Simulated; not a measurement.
Crystal: CaCu2P2.

```
Cu Ca P
1.0
    -2.00325    2.00325    4.83649
     2.00325   -2.00325    4.83649
     2.00325    2.00325   -4.83649
Cu Ca P
2 1 2
Direct
  0.25000 0.75000 0.50000
  0.75000 0.25000 0.50000
  0.00000 0.00000 0.00000
  0.38122 0.38122 0.00000
  0.61878 0.61878 0.00000
```

The cell comes from a database or a generator and needn't be the stable form of this composition.

- Program: an electronic-structure code
- Task: relaxation of cell and atoms
- Functional: r2SCAN
- Potentials or basis: built-in PAW
- Cutoff: 500 eV (not typed: the program's choice for these potentials)
- k mesh: 9 × 9 × 9
- Occupations: fermi-dirac, width 0.05 eV
- Spin: no spin polarisation
- Hubbard terms: Cu d U = 8 eV

At the start: volume 15.53 Å³/atom.

How do energy, volume and symmetry change on relaxing?

It ends after 5 steps and the volume is 15.94 Å³/atom (+2.6 %); space group I4/mmm (No. 139, to 0.05 Å).

Step by step:
| step | energy change (eV) | largest force (eV/Å) | volume (Å³) |
| --- | --- | --- | --- |
| 1 | 0.0000 | 0.7153 | 77.64 |
| 2 | -0.0299 | 0.3925 | 78.75 |
| 3 | -0.0402 | 0.0122 | 79.58 |
| 4 | -0.0402 | 0.0027 | 79.68 |
| 5 | -0.0410 | 0.0026 | 79.68 |

Final structure:
```yaml
crystal:
  lattice:
    - [-2.01874, 2.01874, 4.88824]
    - [2.01874, -2.01874, 4.88824]
    - [2.01874, 2.01874, -4.88824]
  atoms:
    - { symbol: Cu, position: [0.25000, 0.75000, 0.50000] }
    - { symbol: Cu, position: [0.75000, 0.25000, 0.50000] }
    - { symbol: Ca, position: [0.00000, 0.00000, 0.00000] }
    - { symbol: P, position: [0.38480, 0.38480, 0.00000] }
    - { symbol: P, position: [0.61520, 0.61520, 0.00000] }
```

Caveat: the plane-wave basis is chosen anew once the cell has moved, so the energies of steps on either side of that aren't comparable; U without spin polarisation on a metal has little footing; the PAW data sets come from PBE, with cores solved anew for the run's functional, which leaves a small shift of forces and pressure; the U is typed as a test and isn't derived for this compound.

Timing: the r2SCAN+U cell relaxation behind this (5 atoms in its input) took 1.8 min of wall time on 2 threads of Arm Neoverse V1, with a peak memory of 1.1 GiB. Command: `dft run input.yaml --threads 2 --pin off --max-ram 5632MiB --backend cpu --events-out ev --progress --plain --runs-dir out`. The host was shared, so the time is rough. The program was a development build.
